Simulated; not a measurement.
# B2W: response to strain

Aim: deform B2W (zz strain of -2 %) and compute stress, forces and field gradients with LAPW, PAW and all-electron datasets made for the crystal.

Method: DFT LDA, scalar-relativistic.

## (1) The starting structure

The structure is hexagonal, space group P6/mmm (No. 191). The conventional cell has a = 3.020 Å, b = 3.020 Å, c = 3.050 Å, α = 90.00°, β = 90.00°, γ = 120.00°. Around B (site symmetry -6m2) lie 3 B at 1.74 Å and 6 W at 2.32 Å. W (site symmetry 6/mmm) has 12 B at 2.32 Å in its first shell of neighbours.

Structure file:

```xyz
3
Lattice="3.0200 0.0000 0.0000 -1.5100 2.6154 0.0000 0.0000 0.0000 3.0500" Properties=species:S:1:pos:R:3 pbc="T T T"
B     0.0000    1.7436    1.5250
B     1.5100    0.8718    1.5250
W     0.0000    0.0000    0.0000
```

Atoms are numbered in the order of the input: B1, B2, W3.

## (2) The deformed structure

Space group P6/mmm before, P6/mmm after.

## (3) All-electron LAPW

Contents of input.yaml:

```yaml
crystal:
  lattice:
    - [3.0200014205, 0.0, 0.0]
    - [-1.5100007103, 2.6153979496, 0.0]
    - [0.0, 0.0, 2.989]
  atoms:
    - { symbol: B, position: [0.3333333333, 0.6666666667, 0.5] }
    - { symbol: B, position: [0.6666666667, 0.3333333333, 0.5] }
    - { symbol: W, position: [0.0, 0.0, 0.0] }
kpoints:
  mp_grid: { grid: [14, 14, 12] }
  band_path:
    path:
      - [0.0, 0.0, 0.0]
      - [0.5, 0.0, 0.0]
      - [0.3333333333, 0.3333333333, 0.0]
      - [0.0, 0.0, 0.0]
      - [0.0, 0.0, 0.5]
      - [0.5, 0.0, 0.5]
      - [0.3333333333, 0.3333333333, 0.5]
      - [0.0, 0.0, 0.5]
      - [0.5, 0.0, 0.5]
    npoints: 5
scf:
  occupations: { method: fermi_dirac, width: 0.05 }
hamiltonian:
  xc: lda
  pseudopotentials: { kind: all_electron, lapw: { basis_error: 0.0005 } }
output:
  forces: true
  stress: true
  eigenvalues: true
```

Launch:

```console
$ dft run input.yaml --threads 1 --pin off --max-ram 4096MiB --backend cpu --events-out ev --progress --plain --runs-dir out
```

Output:

```text
LAPW: plane waves up to 9.576 Å⁻¹, error target 5.0e-4 eV per atom; small_component_spin mean_spin; B in spheres of 0.872 Å, 5 of its electrons in bands, Dirac shells []; W in spheres of 1.309 Å, 44 of its electrons in bands, Dirac shells []
Engine: dft
Pseudopotentials: kind: all_electron
Pseudopotential: B, LAPW, valence charge 5, Koelling and Harmon's equation, gaussian nucleus
Pseudopotential: W, LAPW, valence charge 44, Koelling and Harmon's equation, gaussian nucleus
Functional definition: SPW92
  exchange = slater_x
  correlation = pw_c
Crystal: 3 atoms, lattice volume = 23.609 Å³
Basis set: ecut = 349.3850826976831 eV, 339 PW (Γ), exchange–correlation at level 2
Bands: 33, of which v1, the nominal top of the filled ones, is band 27 counted from 1 (26 counted from 0)
Symmetry: 24 space group operations
Space group: P6/mmm (ITA 191), of the structure as read, at distance tolerance 2.9e-5 Å
k-points: 168 of 2352
Non-local potential: B, projectors of the file, none
Non-local potential: W, projectors of the file, none
Initial density: superposition of atomic densities (chi_scale 0.1, normalization cell, long waves kept (reshape's long-wave potential 0.00 eV rms))
Initial wavefunctions: plane waves of lowest kinetic energy (no species holds an atomic orbital)
Functional: x = slater, c = lda
iter 1 solved again at ethr=8.13e-3 eV; its pass at ethr=1.00e-1 eV (dr2=4.39e0 eV) is discarded
SCF iter   1: F=—  HF=-440289.431404 eV  |F-HF|=—  |Δ(HF+E_count)|=         —  Δρ=1.07e-1  dr2=4.39e0  ethr=8.13e-3  ⟨swp⟩=2.0  Hψ=35727  notcnv=0
preconditioner: auto → none  [metal: Δε(μ)=0.017 eV  Ē_g=26.733 eV  σ=0.050 eV  W_gap=0.09  n_scr=8 (ndim 8)  ℏωp=43.2 eV  f_vac=0.000  D(μ)=1.25/eV (n_scr^D=8)  sad-step TF]
SCF iter   2: F=—  HF=-440287.919639 eV  |F-HF|=—  |Δ(HF+E_count)|=    1.51e0  Δρ=3.67e-2  dr2=5.23e-1  ethr=8.13e-3  ⟨swp⟩=2.9  Hψ=15550  notcnv=0
iter 3 solved again at ethr=1.41e-5 eV; its pass at ethr=9.69e-4 eV (dr2=7.61e-3 eV) is discarded
SCF iter   3: F=—  HF=-440287.741903 eV  |F-HF|=—  |Δ(HF+E_count)|=   1.78e-1  Δρ=8.41e-3  dr2=7.62e-3  ethr=1.41e-5  ⟨swp⟩=2.0  Hψ=29056  notcnv=0
SCF iter   4: F=—  HF=-440287.729824 eV  |F-HF|=—  |Δ(HF+E_count)|=         —  Δρ=3.48e-3  dr2=1.17e-3  ethr=1.41e-5  ⟨swp⟩=2.0  Hψ=15687  notcnv=0
the basis was enlarged: its passes take 100.8 KiB over the memory plan, 1 of 1 planned eigensolver slots
SCF iter   5: F=—  HF=-440287.724716 eV  |F-HF|=—  |Δ(HF+E_count)|=   5.11e-3  Δρ=1.07e-3  dr2=1.18e-4  ethr=2.16e-6  ⟨swp⟩=2.7  Hψ=15832  notcnv=0
SCF iter   6: F=—  HF=-440287.724651 eV  |F-HF|=—  |Δ(HF+E_count)|=   6.55e-5  Δρ=1.92e-4  dr2=1.01e-5  ethr=2.18e-7  ⟨swp⟩=2.0  Hψ=15680  notcnv=0
SCF iter   7: F=—  HF=-440287.724647 eV  |F-HF|=—  |Δ(HF+E_count)|=   3.20e-6  Δρ=2.61e-5  dr2=7.59e-8  ethr=1.86e-8  ⟨swp⟩=3.0  Hψ=16280  notcnv=0
SCF iter   8: F=-440287.724647 eV  HF=-440287.724647 eV  |F-HF|=1.01e-8  |Δ(HF+E_count)|=   5.24e-9  Δρ=7.52e-6  dr2=9.54e-9  ethr=1.41e-10  ⟨swp⟩=3.0  Hψ=16256  notcnv=0
SCF 1 converged in 8 iterations: F = -440287.724647 eV  dr2 = 9.54e-9
NSCF: frozen V_eff on 41 k-points
SCF converged after 8 iterations
Free energy (F): -440287.724647 eV
Harris-Foulkes:  -440287.724647 eV  (|F-HF|=1.01e-8)
Internal energy: -440287.713848 eV  (E = F + TS)
E sigma→0 (E₀):  -440287.719247 eV
Entropy (-TS):   -0.010800 eV (-3.600 meV/atom)
Fermi energy:    27.670739 eV
--- Per-component energies (eV) ---
  E_band       = -4923.871904
  E_kinetic    = 492810.380892
  E_xc         = -8792.517460
  E_electrostatic = -924305.577279  (all electrons and nuclei)
  E_smearing   = -0.010800  (= −TS)
  E_closure    = 0.000000  (closes the sum)
  E_atoms      = -440260.008953  (free atoms, spherical and without spin; not in F)
  Σ components = -440287.724647   (vs F -440287.724647, Δ=0.00e0)
  Basis errors (estimates in eV, not in F): energy 1.7e-4 per atom: plane waves 1.6e-4 (8.2e-5 summed), levels above the bands 2.4e-59, relativity 5.9e-9, radial functions 1.5e-5, core shells 1.1e-7; eigenvalues (radial functions only) 2.0e-6; not estimated: angular momenta, meshes, grids; target (lapw.basis_error) 5.0e-4; muffin-tin radii B 0.872 Å, W 1.309 Å
--- Forces (eV/Å), atoms counted from 1 ---
  atom   1  B     -0.00000000     0.00000000     0.00000000
  atom   2  B      0.00000000     0.00000000     0.00000000
  atom   3  W      0.00000000     0.00000000     0.00000000
  max |Σ_I F_I| component: 2.78e-17 eV/Å
--- Stress (GPa, compression-positive) ---
       23.700851      -0.000000       0.000000
        0.000000      23.700851       0.000000
        0.000000       0.000000      47.214391
  P = ⅓ Tr σ = 31.5387 GPa (315.387 kbar)
--- Band table (eV; the first three rows and the last of 168) ---
  k-point 0: bands = ["-390.3705", "-390.3509", "-390.3509", "-205.9683", "-205.9606", "-205.9606", "-205.9466", "-205.9466", "-144.7334", "-144.7142", "-47.4240", "-11.7765", "-11.5472", "-11.5472", "-1.5882", "-1.5881", "-1.5881", "-1.5795", "-1.5795", "-1.5740", "-1.5415", "10.8701", "21.0875", "21.0875", "21.3624", "24.1608", "28.0717", "28.0717", "31.0630", "31.0630", "31.2543", "31.2543", "31.2770"]
  k-point 1: bands = ["-390.3705", "-390.3509", "-390.3509", "-205.9683", "-205.9606", "-205.9606", "-205.9466", "-205.9466", "-144.7334", "-144.7142", "-47.4224", "-11.8128", "-11.5438", "-11.5438", "-1.5895", "-1.5872", "-1.5872", "-1.5799", "-1.5799", "-1.5740", "-1.5415", "11.0238", "21.0653", "21.1915", "21.1915", "24.3824", "27.3410", "27.3410", "30.8788", "30.8788", "31.2361", "32.0175", "32.0175"]
  k-point 2: bands = ["-390.3705", "-390.3509", "-390.3509", "-205.9683", "-205.9606", "-205.9606", "-205.9466", "-205.9466", "-144.7334", "-144.7142", "-47.4183", "-11.9109", "-11.5346", "-11.5346", "-1.5929", "-1.5850", "-1.5850", "-1.5809", "-1.5809", "-1.5740", "-1.5414", "11.4689", "20.2804", "21.5024", "21.5024", "25.0125", "26.1530", "26.1530", "29.9079", "29.9079", "31.1279", "33.8652", "33.8652"]
  k-point 167: bands = ["-390.3705", "-390.3509", "-390.3509", "-205.9683", "-205.9607", "-205.9606", "-205.9466", "-205.9466", "-144.7246", "-144.7230", "-47.3599", "-12.1529", "-11.9518", "-11.8614", "-1.5957", "-1.5842", "-1.5827", "-1.5804", "-1.5781", "-1.5662", "-1.5523", "15.3753", "16.0403", "20.2915", "21.1221", "21.5268", "29.4938", "31.6534", "32.0153", "32.3870", "33.2333", "33.3226", "36.4921"]
```

Wall time 57 s (1 thread of Arm Neoverse V1, shared host); peak memory 0.65 GiB.

Read from it: pressure 31.54 GPa; no gap.

## (4) PAW on the default files

Contents of input.yaml:

```yaml
crystal:
  lattice:
    - [3.0200014205, 0.0, 0.0]
    - [-1.5100007103, 2.6153979496, 0.0]
    - [0.0, 0.0, 2.989]
  atoms:
    - { symbol: B, position: [0.3333333333, 0.6666666667, 0.5] }
    - { symbol: B, position: [0.6666666667, 0.3333333333, 0.5] }
    - { symbol: W, position: [0.0, 0.0, 0.0] }
kpoints:
  mp_grid: { grid: [14, 14, 12] }
scf:
  occupations: { method: fermi_dirac, width: 0.05 }
hamiltonian:
  xc: lda
  pseudopotentials: { kind: paw }
output:
  forces: true
  stress: true
  eigenvalues: true
  efg: { contact_densities: true }
```

Launch:

```console
$ dft run input.yaml --threads 1 --pin off --max-ram 4096MiB --backend cpu --events-out ev --progress --plain --runs-dir out
```

Output:

```text
W: output.efg is read without spin–orbit coupling, which moves field gradients at and beside such atoms by some per cent and up to a factor of two; PAW files take it under magnetization.noncollinear and magnetization.spin_orbit
[... 1 set-up line as earlier in the session ...]
Pseudopotentials: kind: paw
Pseudopotential: B, paw, valence charge 3, recommended cutoff 420 eV (normal)
Pseudopotential: W, paw, valence charge 14, recommended cutoff 420 eV (normal)
[... 3 set-up lines as earlier in the session ...]
Crystal: 3 atoms, lattice volume = 23.609 Å³
Basis set: ecut = 420 eV, 441 PW (Γ)
Bands: 14, of which v1, the nominal top of the filled ones, is band 10 counted from 1 (9 counted from 0)
[... 2 set-up lines as earlier in the session ...]
k-points: 168 of 2352
Non-local potential: B, projectors of the file, l = 0: 2, l = 1: 2, l = 2: 1
Non-local potential: W, projectors of the file, l = 0: 3, l = 1: 2, l = 2: 2, l = 3: 1
PAW form: soft (Blöchl's): semilocal exchange-correlation on the pseudo side does not see the compensation charge
PAW frozen core: B, regenerated for the run's functional, and the local potential with it (the file was generated under x = pbe(κ = 0.804, μ = 0.2195149727645171), c = pbe(β = 0.06672455060314922))
PAW frozen core: W, regenerated for the run's functional, and the local potential with it (the file was generated under x = pbe(κ = 0.804, μ = 0.2195149727645171), c = pbe(β = 0.06672455060314922))
PAW one-centre angular grid: B, 110 points (default); XC on 64 Gauss nodes
PAW one-centre angular grid: W, 590 points (default); XC on 64 Gauss nodes
Initial density: superposition of atomic densities (neutral atoms: chi_scale 0, normalization atom), corrected by the library's trained network
Initial wavefunctions: pseudopotential atomic-orbital guess
[... 1 set-up line as earlier in the session ...]
SCF iter   1: F=—  HF=-10429.523635 eV  |F-HF|=—  |Δ(HF+E_count)|=         —  Δρ=5.51e-3  dr2=4.19e-3  ethr=1.77e-3  ⟨swp⟩=5.9  Hψ=13414  notcnv=0
preconditioner: auto → none  [metal: Δε(μ)=0.008 eV  Ē_g=10.551 eV  σ=0.050 eV  W_gap=0.04  n_scr=8 (ndim 8)  ℏωp=26.5 eV  f_vac=0.000  D(μ)=1.33/eV (n_scr^D=20)  sad-step TF]
SCF iter   2: F=—  HF=-10429.523003 eV  |F-HF|=—  |Δ(HF+E_count)|=   6.32e-4  Δρ=3.34e-3  dr2=1.84e-3  ethr=2.10e-5  ⟨swp⟩=1.2  Hψ=3821  notcnv=0
SCF iter   3: F=—  HF=-10429.522507 eV  |F-HF|=—  |Δ(HF+E_count)|=   4.96e-4  Δρ=2.47e-4  dr2=5.86e-6  ethr=9.18e-6  ⟨swp⟩=2.8  Hψ=3803  notcnv=0
SCF iter   4: F=—  HF=-10429.522508 eV  |F-HF|=—  |Δ(HF+E_count)|=   1.50e-6  Δρ=5.10e-5  dr2=6.71e-7  ethr=2.93e-8  ⟨swp⟩=2.0  Hψ=3928  notcnv=0
iter 5 did not close the SCF: its close was put off for the readings that it lacked (scf_convergence_deferred on its scf_iter line)
SCF iter   5: F=-10429.522508 eV  HF=-10429.522508 eV  |F-HF|=1.52e-8  |Δ(HF+E_count)|=   1.56e-7  Δρ=1.05e-5  dr2=2.53e-8  ethr=3.35e-9  ⟨swp⟩=2.3  Hψ=3657  notcnv=0
SCF iter   6: F=-10429.522508 eV  HF=-10429.522508 eV  |F-HF|=2.40e-10  |Δ(HF+E_count)|=   5.29e-9  Δρ=1.99e-6  dr2=6.75e-10  ethr=1.27e-10  ⟨swp⟩=2.6  Hψ=8495  notcnv=0
SCF 1 converged in 6 iterations: F = -10429.522508 eV  dr2 = 6.75e-10
SCF converged after 6 iterations
Free energy (F): -10429.522508 eV
Harris-Foulkes:  -10429.522508 eV  (|F-HF|=2.40e-10)
Internal energy: -10429.511716 eV  (E = F + TS)
E sigma→0 (E₀):  -10429.517112 eV
Entropy (-TS):   -0.010792 eV (-3.597 meV/atom)
Fermi energy:    23.091927 eV
--- Per-component energies (eV) ---
  E_band       = -12.595876
  E_kinetic    = 569.584069
  E_local      = -622.947710  (includes V_loc(G=0)·N_el)
  E_nonlocal   = 30.222934
  E_hartree    = 236.446704
  E_xc         = -336.018746
  E_vxc        = -324.073939  (∫ρ·V_xc dr)
  E_paw        = -8456.284382  (= ΣΔE_a)
  E_vpaw       = -138.275319  (= ΣTr[D̂ρ^β])
  E_aug_tail   = -0.000093  (compensation charges beyond the density's cutoff)
  E_ewald      = -1850.889314
  E_core_change = 0.374822  (= ΣΔE_core)
  E_smearing   = -0.010792  (= −TS)
  E_closure    = 0.000000  (closes the sum)
  Σ components = -10429.522508   (vs F -10429.522508, Δ=0.00e0)
--- Forces (eV/Å), atoms counted from 1 ---
  atom   1  B      0.00000000     0.00000000     0.00000000
  atom   2  B      0.00000000     0.00000000     0.00000000
  atom   3  W      0.00000000     0.00000000     0.00000000
  max |Σ_I F_I| component: 3.70e-17 eV/Å
--- Stress (GPa, compression-positive) ---
       23.902542       0.000000       0.000000
        0.000000      23.902542       0.000000
        0.000000       0.000000      47.517534
  P = ⅓ Tr σ = 31.7742 GPa (317.742 kbar)
--- PAW observables at the nuclei: V_zz in 10²¹ V/m², potentials from the cell's mean, atoms counted from 1 ---
  atom   1  B  V_zz =    +0.025630   η = 0.0000   by run symmetry: allowed
            electrostatic potential = -342.284544 V   contact ρ = 475.007209 e/Å³
  atom   2  B  V_zz =    +0.025630   η = 0.0000   by run symmetry: allowed
            electrostatic potential = -342.284544 V   contact ρ = 475.007209 e/Å³
  atom   3  W  V_zz =    +1.284779   η = 0.0000   by run symmetry: allowed
            electrostatic potential = -14819.876428 V   contact ρ = 8788582.732745 e/Å³
--- Band table (eV; the first three rows and the last of 168) ---
  k-point 0: bands = ["-51.9764", "-16.3344", "-16.0999", "-16.0999", "6.2871", "16.5085", "16.5085", "16.7803", "19.5780", "23.4936", "23.4936", "26.4855", "26.4855", "26.6786"]
  k-point 1: bands = ["-51.9749", "-16.3709", "-16.0966", "-16.0966", "6.4408", "16.4834", "16.6124", "16.6124", "19.7994", "22.7624", "22.7624", "26.3027", "26.3027", "26.6534"]
  k-point 2: bands = ["-51.9707", "-16.4695", "-16.0874", "-16.0874", "6.8860", "15.6987", "16.9230", "16.9230", "20.4293", "21.5740", "21.5740", "25.3314", "25.3314", "26.5455"]
  k-point 167: bands = ["-51.9118", "-16.7114", "-16.5058", "-16.4152", "10.7916", "11.4561", "15.7119", "16.5413", "16.9463", "24.9176", "27.0798", "27.4422", "27.8084", "28.6555"]
```

Run time: 5.1 s. Hardware: 1 thread of Arm Neoverse V1, shared host; peak memory 0.37 GiB.

Read from it: pressure 31.77 GPa; no gap; Vzz B1 0.03 (η = 0.00), W3 1.28 (η = 0.00) (10²¹ V/m²).

(Part 1 of 2 ends here.)
